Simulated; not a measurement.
**Al2Os: bonding charge in real space**

Aim: see in Al2Os how the density differs from that of free atoms, which states sit where, where an added electron goes, how the density follows a moved atom, how the functional moves the density and where a hole goes. The geometry is as listed and is not relaxed.

Method: DFT LDA, scalar-relativistic, plane waves, PAW.

### 1 The system as given

Symmetry: I4/mmm, No. 139, tetragonal system. Conventional cell: a = 3.155 Å, b = 3.155 Å, c = 8.303 Å, α = 90.00°, β = 90.00°, γ = 90.00°. Around Al (site symmetry 4mm) lie 5 Os at 2.60 to 2.81 Å and 5 Al at 2.67 to 2.68 Å. Os (site symmetry 4/mmm) has 10 Al at 2.60 to 2.81 Å as nearest neighbours.

Structure file:

```
Al Os
1.0
    -1.57766    1.57766    4.15127
     1.57766   -1.57766    4.15127
     1.57766    1.57766   -4.15127
Al Os
2 1
Direct
  0.33867 0.33867 0.00000
  0.66133 0.66133 0.00000
  0.00000 0.00000 0.00000
```

The structure comes from the Materials Project (structure only).

### 2 The base run

The input, input.yaml:

```yaml
crystal:
  lattice:
    - [-1.5776634096, 1.5776634096, 4.1512701384]
    - [1.5776634096, -1.5776634096, 4.1512701384]
    - [1.5776634096, 1.5776634096, -4.1512701384]
  atoms:
    - { symbol: Al, position: [0.33866814, 0.33866814, 0.0] }
    - { symbol: Al, position: [0.66133186, 0.66133186, 0.0] }
    - { symbol: Os, position: [0.0, 0.0, 0.0] }
basis:
  ecutwfc: 500
  fft_grid_basis: typed
kpoints:
  mp_grid: { grid: [16, 16, 16] }
hamiltonian:
  xc: lda
scf:
  occupations: { method: gaussian, width: 0.05 }
output:
  forces: true
  stress: true
  eigenvalues: true
  bader: true
  write_density: true
  volumetric_format: npy
  elf: true
```

Command:

```console
$ dft run input.yaml --threads 1 --pin off --max-ram 2560MiB --backend cpu --events-out ev --progress --plain --runs-dir out
```

What it wrote (excerpt; [...] marks lines left out):

```text
Warning: RAYON_NUM_THREADS=1 ignored (pool sized by the plan → 1); use --threads N
[...]
Pseudopotentials: kind: paw
Pseudopotential: Al, paw, valence charge 3, recommended cutoff 420 eV (normal), Al.paw
Pseudopotential: Os, paw, valence charge 16, recommended cutoff 420 eV (normal), Os.paw
Functional definition: SPW92
[...]
Crystal: 3 atoms, lattice volume = 41.330 Å³
Basis set: ecut = 500 eV, 1055 PW (Γ)
Bands: 15, of which v1, the nominal top of the filled ones, is band 11 counted from 1 (10 counted from 0)
Symmetry: 16 space group operations
Space group: I4/mmm (ITA 139), of the structure as read, at distance tolerance 3.5e-5 Å
k-points: 349 of 4096
[...]
SCF iter   1: F=—  HF=-12145.900454 eV  |F-HF|=—  |Δ(HF+E_count)|=         —  Δρ=5.01e-3  dr2=8.42e-3  ethr=1.77e-3  ⟨swp⟩=5.4  Hψ=28542  notcnv=0
[...]
SCF iter   6: F=-12145.898079 eV  HF=-12145.898079 eV  |F-HF|=3.04e-10  |Δ(HF+E_count)|=   1.05e-8  Δρ=2.25e-6  dr2=5.84e-10  ethr=1.57e-10  ⟨swp⟩=2.0  Hψ=17418  notcnv=0
the search or the solves at the SCF's close seem to have found levels that the self-consistency loop had missed (the run counts 1). By its estimate they hold under 1e-12 electrons; where the run keeps them, the occupations were computed again with them
[...]
SCF converged after 6 iterations
Free energy (F): -12145.898079 eV
[...]
E sigma→0 (E₀):  -12145.898079 eV
Fermi energy:    14.827671 eV
[...]
--- Forces (eV/Å), atoms counted from 1 ---
  atom   1  Al     0.00000000     0.00000000     0.06552949
  atom   2  Al    -0.00000000     0.00000000    -0.06552949
  atom   3  Os     0.00000000     0.00000000     0.00000000
[...]
--- Stress (GPa, compression-positive) ---
       -4.160391       0.000000      -0.000000
        0.000000      -4.160391       0.000000
       -0.000000       0.000000      -4.818983
  P = ⅓ Tr σ = -4.3799 GPa (-43.799 kbar)
--- Band table (eV; the first three rows and the last of 349) ---
  k-point 0: bands = ["-71.1673", "-30.5956", "-30.5956", "-30.4619", "3.1712", "8.9052", "10.5704", "12.6359", "12.6359", "12.7933", "13.9593", "17.7503", "19.1606", "20.2897", "20.2897"]
[...]
--- Bader charges: 3 sites ---
  site symbol  charge [e]  shift [e]
     0     Al      1.6743     0.0003
     1     Al      1.6743     0.0003
     2     Os     -3.3486     0.0006
  estimated error of the sums over rays = 3.5e-4 e
```

Wall time 55 s (1 thread of Arm Neoverse V1, shared host); peak memory 0.48 GiB.

### 3 The fields of the base run

The maps below are laid out on this run's own conventional cell (a, b, c = 3.155, 3.155, 8.303 Å).

Density in a lattice plane of the grid's cell (edges 3.16 and 8.30 Å, at 0.000 of the third edge), which holds Al and Os.

Ten even steps from '0' (0.06 e/Å³) to '9' (7.81 e/Å³):
```
8730000037
2100000001
0000000000
0000000000
0000000000
0000000000
0000000000
0000000000
0000000000
0000000000
0000000000
0000000000
0000000000
0000000000
0000000000
0000000000
0000000000
2100000001
8730000037
9941000149
```
Columns run along the first of these edges and rows up along the second, over one cell in 10 and 20 even steps from the bottom left corner. Atoms in the plane (fractional): Al at (0.00, 0.34), Al at (0.00, 0.66), Os at (0.00, 0.00).

ELF in the same plane.

Ten even steps from ' ' (0.03) to '@' (0.72):
```
%%@@##----++----##@@
++++====++++++====++
==++++++++==++++++++
@@@@%%**==--==**%%@@
**####++--::--++####
    ..==------==..  
..  ..++++==++++..  
  ..==****++****==  
==++******++******++
++++****++++++****++
==++******++******++
    ==****++****==..
..  ..++++==++++..  
    ..==------==..  
**####++--::--++####
@@@@%%**==--==**%%@@
==++++++++==++++++++
++++====++++++====++
%%@@##----++----##@@
::####----++----####
```
Columns run along the first of these edges and rows up along the second, over one cell in 10 and 20 even steps from the bottom left corner. Atoms in the plane (fractional): Al at (0.00, 0.34), Al at (0.00, 0.66), Os at (0.00, 0.00).

Both are smooth fields of the valence electrons: close to the nuclei they are not physical.

Outside the cores ELF peaks at 0.76 on the Al–Os line, 1.0 Å from Al.

The reference for the deformation density is the superposition of neutral spherical atoms (taken from a run stopped after its first cycle, not shown).

Deformation density: the crystal less neutral atoms. These are valence pseudo-densities (PAW): inside the atomic spheres they are not the true ones.

Deformation density in a lattice plane of the grid's cell (edges 4.71 and 4.71 Å, at 0.000 of the third edge), which holds Al and Os.

Ten even steps from ' ' (-163.48 × 10⁻³ e/Å³) to '@' (113.25 × 10⁻³ e/Å³):
```
++++##@@%%##########**++++++****######**==..  --
++%%%%%%@@%%%%%%####**++++++++**########**--    
==%%@@%%############**++======++**####%%##**==::
**##@@%%##**########**++==------==**####%%##****
####%%%%####**####****++==--------==++####%%####
######%%######********++==----------==++**######
##############********++==------------==++****##
********************++++====------------==++****
****++++++++++++++++++++++====----------====++++
++++++================++++++================++++
**++++====----------====++++++++++++++++++++++**
******++==------------====++++******************
####****++==------------==++********############
########**++==----------==++********######%%####
######%%####++==--------==++****####**####%%%%##
******##%%####**==------==++**########**##%%@@##
==::==**##%%####**++======++**############%%@@%%
++    --**########**++++++++**####%%%%%%@@%%%%%%
++--  ..==**######****++++++**##########%%@@##++
--++**==++**########**++++++**########**++==**++
```
Columns run along the first of these edges and rows up along the second, over one cell in 24 and 20 even steps from the bottom left corner. Atoms in the plane (fractional): Al at (0.34, 0.34), Al at (0.66, 0.66), Os at (0.00, 0.00).

Where does charge go when the atoms form this crystal?

- Al–Os (2.60 Å): Δρ is +0.05 e/Å³ at the midpoint.
- Al–Al (2.67 Å): Δρ is about zero at the midpoint.
- Al–Os (2.81 Å): Δρ is +0.06 e/Å³ at the midpoint.
- Outside the cores the largest gain is 0.07 e/Å³, at the edge of the Os core regions, and the largest loss 0.15 e/Å³, at the edge of the Os core regions.
- In all about 0.21 e an atom is rearranged against the free atoms.
- Bader charges: Al +1.67 and Os −3.35 e.

Metal or insulator at this level?

It is gapped, with a Kohn–Sham gap of 0.31 eV on the k-point mesh.

### 4 Energy-resolved densities and projections

The windows are set from the levels of the base run, in eV from its Fermi level.

Changes to input.yaml since step 2:

```diff
@@ -18,9 +18,26 @@
   occupations: { method: gaussian, width: 0.05 }
+  n_extra_bands: 6
 output:
   forces: true
-  stress: true
+  stress: false
   eigenvalues: true
-  bader: true
-  write_density: true
+  bader: false
+  write_density: false
   volumetric_format: npy
-  elf: true
+  band_densities:
+    - { e_range: [-0.75, -0.14] }
+    - { e_range: [0.14, 0.75] }
+    - { e_range: [-11.68, -7.82] }
+    - { e_range: [-7.82, -3.99] }
+    - { e_range: [-11.69, -0.12] }
+  dos:
+    e_range: [-30, 8]
+    de: 0.02
+    method: { smearing: { sigma: 0.03, scheme: gaussian } }
+    projected: { site_lists: { Al: [Al], Os: [Os] } }
+checkpoint:
+  read: start.run
+  write: ck
+  compress: false
+  write_wavefunctions: false
+  write_every: 100000
```

Command:

```console
$ dft run input.yaml --threads 1 --pin off --max-ram 2560MiB --backend cpu --events-out ev --progress --plain --runs-dir out
```

What it wrote (excerpt; [...] marks lines left out):

```text
Warning: RAYON_NUM_THREADS=1 ignored (pool sized by the plan → 1); use --threads N
scf.n_extra_bands = 6 over 11 filled bands (N_el = 22.0): the run solves 17 bands
[...]
[... 4 set-up lines as earlier in the session ...]
[...]
Crystal: 3 atoms, lattice volume = 41.330 Å³
Basis set: ecut = 500 eV, 1055 PW (Γ)
Bands: 17, of which v1, the nominal top of the filled ones, is band 11 counted from 1 (10 counted from 0)
[... 2 set-up lines as earlier in the session ...]
k-points: 349 of 4096
[...]
Fermi energy:    14.827669 eV
[...]
--- Forces (eV/Å), atoms counted from 1 ---
  atom   1  Al     0.00000000     0.00000000     0.06552906
  atom   2  Al    -0.00000000    -0.00000000    -0.06552906
  atom   3  Os     0.00000000     0.00000000     0.00000000
[...]
--- Band table (eV; the first three rows and the last of 349) ---
  k-point 0: bands = ["-71.1673", "-30.5956", "-30.5956", "-30.4619", "3.1712", "8.9052", "10.5704", "12.6359", "12.6359", "12.7933", "13.9593", "17.7503", "19.1606", "20.2897", "20.2897", "21.2606", "21.2606"]
[...]
--- Band densities, each state counted as filled ---
  window                                       electrons  max residual (eV)  cut levels
  e_range: [-0.75, -0.14]                       0.161133             2.0e-6           0
  e_range: [0.14, 0.75]                         0.527344             2.3e-4           0
  e_range: [-11.68, -7.82]                      1.432129             2.4e-6           0
  e_range: [-7.82, -3.99]                       4.653809             2.3e-6           0
  e_range: [-11.69, -0.12]                     14.000000             2.4e-6           0
```

Wall time 19 s (1 thread of Arm Neoverse V1, shared host); peak memory 0.5 GiB.

```
window (eV from the valence-band maximum)                               what it holds  electrons a cell                        main Löwdin character
                          −11.5 to 0.0 eV                the whole upper valence band             14.00  Os 5d (55 %), Al 3p (30 %) and Al 3s (10 %)
                         −11.5 to −7.7 eV   the lower third of the upper valence band              1.43  Al 3p (45 %), Al 3s (35 %) and Os 6s (15 %)
                          −7.7 to −3.8 eV  the middle third of the upper valence band              4.65  Os 5d (45 %), Al 3p (35 %) and Al 3s (15 %)
                           −0.6 to 0.0 eV                 the top of the valence band              0.16  Al 3p (75 %), Al 3s (15 %) and Os 5d (10 %)
                          +0.3 to +0.9 eV           the bottom of the conduction band              0.53                Os 5d (75 %) and Al 3p (20 %)
```

Density of the top of the valence band, scaled to one electron a cell, in a lattice plane of the grid's cell (edges 4.71 and 4.71 Å, at 0.000 of the third edge), which holds Al and Os.

Ten even steps from '0' (3.67 × 10⁻³ per Å³) to '9' (92.05 × 10⁻³ per Å³):
```
845542233444445566542269
863222222333345677764225
353111112222223578886532
222100001111111247998653
322110000111000014788765
432210000000000001368875
543211000000000000135665
443321100000000000013555
443321100000000000012344
444321000000000000012344
444321000000000000112334
455531000000000000112334
556653100000000000011234
457886310000000000001223
356788741000011100001122
235689974211111110000122
323568887532222221111135
852246777654333322222236
896224566554444433224554
479632345544444554323697
```
Columns run along the first of these edges and rows up along the second, over one cell in 24 and 20 even steps from the bottom left corner. Atoms in the plane (fractional): Al at (0.34, 0.34), Al at (0.66, 0.66), Os at (0.00, 0.00).

Löwdin projections on the PAW files' atomic orbitals give Al 3p (75 %), Al 3s (15 %) and Os 5d (10 %). In space (atomic cells sized by Bader volumes) the density divides as Os about 65 % and Al about 35 %. The two measures cut space differently, so they differ for states that reach between the atoms. 

### 5 Adding 0.5 electron a cell

A uniform background keeps the cell neutral, and the atoms stay fixed.

Changes to input.yaml since step 2:

```diff
@@ -9,2 +9,3 @@
     - { symbol: Os, position: [0.0, 0.0, 0.0] }
+total_charge: -0.5
 basis:
@@ -25,2 +26 @@
   volumetric_format: npy
-  elf: true
```

Command:

```console
$ dft run input.yaml --threads 1 --pin off --max-ram 2560MiB --backend cpu --events-out ev --progress --plain --runs-dir out
```

What it wrote (excerpt; [...] marks lines left out):

```text
Warning: RAYON_NUM_THREADS=1 ignored (pool sized by the plan → 1); use --threads N
[...]
[... 4 set-up lines as earlier in the session ...]
[...]
Crystal: 3 atoms, lattice volume = 41.330 Å³
Basis set: ecut = 500 eV, 1055 PW (Γ)
Bands: 16, of which v1, the nominal top of the filled ones, is band 11 counted from 1 (10 counted from 0)
[... 2 set-up lines as earlier in the session ...]
k-points: 349 of 4096
[...]
SCF iter   1: F=—  HF=-12139.249113 eV  |F-HF|=—  |Δ(HF+E_count)|=         —  Δρ=8.11e-2  dr2=5.35e0  ethr=1.77e-3  ⟨swp⟩=5.5  Hψ=30016  notcnv=0
[...]
Free energy (F): -12138.184533 eV
[...]
E sigma→0 (E₀):  -12138.183730 eV
Entropy (-TS):   -0.001606 eV (-0.535 meV/atom)
Fermi energy:    15.740534 eV
[...]
--- Forces (eV/Å), atoms counted from 1 ---
  atom   1  Al     0.00000000    -0.00000000    -0.04750147
  atom   2  Al     0.00000000    -0.00000000     0.04750147
  atom   3  Os    -0.00000000     0.00000000     0.00000000
[...]
--- Stress (GPa, compression-positive) ---
      -10.730012       0.000000       0.000000
        0.000000     -10.730012       0.000000
        0.000000       0.000000     -17.223567
  P = ⅓ Tr σ = -12.8945 GPa (-128.945 kbar)
--- Band table (eV; the first three rows and the last of 349) ---
  k-point 0: bands = ["-70.7599", "-30.1892", "-30.1797", "-30.1797", "3.0262", "8.8712", "10.7574", "12.6463", "12.7077", "12.7077", "14.1854", "17.7927", "18.9690", "20.1838", "20.1838", "21.1760"]
[...]
--- Bader charges: 3 sites ---
  site symbol  charge [e]  shift [e]
     0     Al      1.5378     0.0006
     1     Al      1.5378     0.0006
     2     Os     -3.5756     0.0012
  estimated error of the sums over rays = 4.1e-4 e
```

It took 54 s on 1 thread of Arm Neoverse V1, shared host; peak memory 0.49 GiB.

Change of density for each electron added.

Density after less before, for each carrier, in a lattice plane of the grid's cell (edges 4.71 and 4.71 Å, at 0.000 of the third edge), which holds Al and Os.

Ten even steps from ' ' (-77.04 × 10⁻³ per Å³) to '@' (92.22 × 10⁻³ per Å³):
```
**++--....--==++++**************++++++++**%%@@%%
++::::..  ::--==++++************++++++++++##@@@@
++..  ..::--====++++**********++++++++++++++**##
++--..::--====++++++****++++++++++++++++++++++++
++====--==++++++++++++++++++======++++++++++++++
++++++++++++++++++++++++++++========++++++++++++
++++++++++++++++++++++++++++==========++++++++++
**********++++++++++++++++++++========++++******
**********++++++++++++++++++++++++==++++++******
**********++++++++++++++++++++++++++++++********
********++++++==++++++++++++++++++++++++********
********++++========++++++++++++++++++++********
++++++++++++==========++++++++++++++++++++++++++
++++++++++++++========++++++++++++++++++++++++++
++++++++++++++++======++++++++++++++++++==--====
++++++++++++++++++++++++++****++++++====--::..--
++##**++++++++++++++**********++++====--::..  ..
++@@@@##++++++++++************++++==--::  ..::::
**%%@@%%**++++++++**************++++==--....--++
##**++++++++++++++**************++++++++++++++**
```
Columns run along the first of these edges and rows up along the second, over one cell in 24 and 20 even steps from the bottom left corner. Atoms in the plane (fractional): Al at (0.34, 0.34), Al at (0.66, 0.66), Os at (0.00, 0.00).

On which atoms does the carrier sit?

- In space (atomic cells sized by Bader volumes, not orbital character) the change of density that the added electron brings, screening included, divides as Os about 65 % and Al about 35 %; this need not match the band edge's orbital character.
- Outside the cores it is densest at the edge of the Os core regions.
- There is almost no counter-flow of charge.

### 6 Moving Al1 by 0.05 Å

The shift is (0.035, -0.023, -0.028) Å; all periodic copies of the atom move with it.

Changes to input.yaml since step 2:

```diff
@@ -6,3 +6,3 @@
   atoms:
-    - { symbol: Al, position: [0.33866814, 0.33866814, 0.0] }
+    - { symbol: Al, position: [0.3280523357, 0.3463119244, 0.0037185795] }
     - { symbol: Al, position: [0.66133186, 0.66133186, 0.0] }
@@ -25,2 +25 @@
   volumetric_format: npy
-  elf: true
```

Command:

```console
$ dft run input.yaml --threads 1 --pin off --max-ram 2560MiB --backend cpu --events-out ev --progress --plain --runs-dir out
```

What it wrote (excerpt; [...] marks lines left out):

```text
Warning: RAYON_NUM_THREADS=1 ignored (pool sized by the plan → 1); use --threads N
[...]
[... 4 set-up lines as earlier in the session ...]
[...]
Crystal: 3 atoms, lattice volume = 41.330 Å³
Basis set: ecut = 500 eV, 1055 PW (Γ)
Bands: 15, of which v1, the nominal top of the filled ones, is band 11 counted from 1 (10 counted from 0)
Symmetry: 1 space group operations
Space group: P1 (ITA 1), of the structure as read, at distance tolerance 3.5e-5 Å
k-points: 2052 of 4096 (time reversal used)
[...]
SCF iter   1: F=—  HF=-12145.887054 eV  |F-HF|=—  |Δ(HF+E_count)|=         —  Δρ=5.15e-3  dr2=9.18e-3  ethr=1.77e-3  ⟨swp⟩=5.4  Hψ=168377  notcnv=0
[...]
SCF converged after 6 iterations
Free energy (F): -12145.884544 eV
[...]
E sigma→0 (E₀):  -12145.884544 eV
Fermi energy:    14.788242 eV
[...]
--- Forces (eV/Å), atoms counted from 1 ---
  atom   1  Al    -0.27609404     0.18314277     0.40952670
  atom   2  Al     0.12843174    -0.08514160    -0.29280104
  atom   3  Os     0.14765951    -0.09799923    -0.11687373
[...]
--- Stress (GPa, compression-positive) ---
       -3.936936      -0.093747      -0.154132
       -0.093747      -3.907281       0.101390
       -0.154133       0.101390      -6.030331
  P = ⅓ Tr σ = -4.6248 GPa (-46.248 kbar)
--- Band table (eV; the first three rows and the last of 2052) ---
  k-point 0: bands = ["-71.1607", "-30.5818", "-30.5806", "-30.4645", "3.1672", "8.9295", "10.6135", "12.6308", "12.6349", "12.7757", "14.0050", "17.7359", "19.0932", "20.3630", "20.3638"]
[...]
--- Bader charges: 3 sites ---
  site symbol  charge [e]  shift [e]
     0     Al      1.6685     0.0003
     1     Al      1.6659     0.0002
     2     Os     -3.3344     0.0006
  estimated error of the sums over rays = 5.5e-4 e
```

Run time: 3.6 min. Hardware: 1 thread of Arm Neoverse V1, shared host; peak memory 1.8 GiB.

Change of the density less the rigid motion of the neutral atom's own density.

About 0.02 e is rearranged in the cell. The largest gain outside the cores, 0.004 e/Å³, lies 1.1 Å from an Al nucleus, and the largest loss, 0.008 e/Å³, 1.1 Å from an Os nucleus.

The force on it changes by 0.47 eV/Å along the move, against it: a stiffness of about 9.3 eV/Å² for this sublattice shift.

(Part 1 of 2 ends here.)
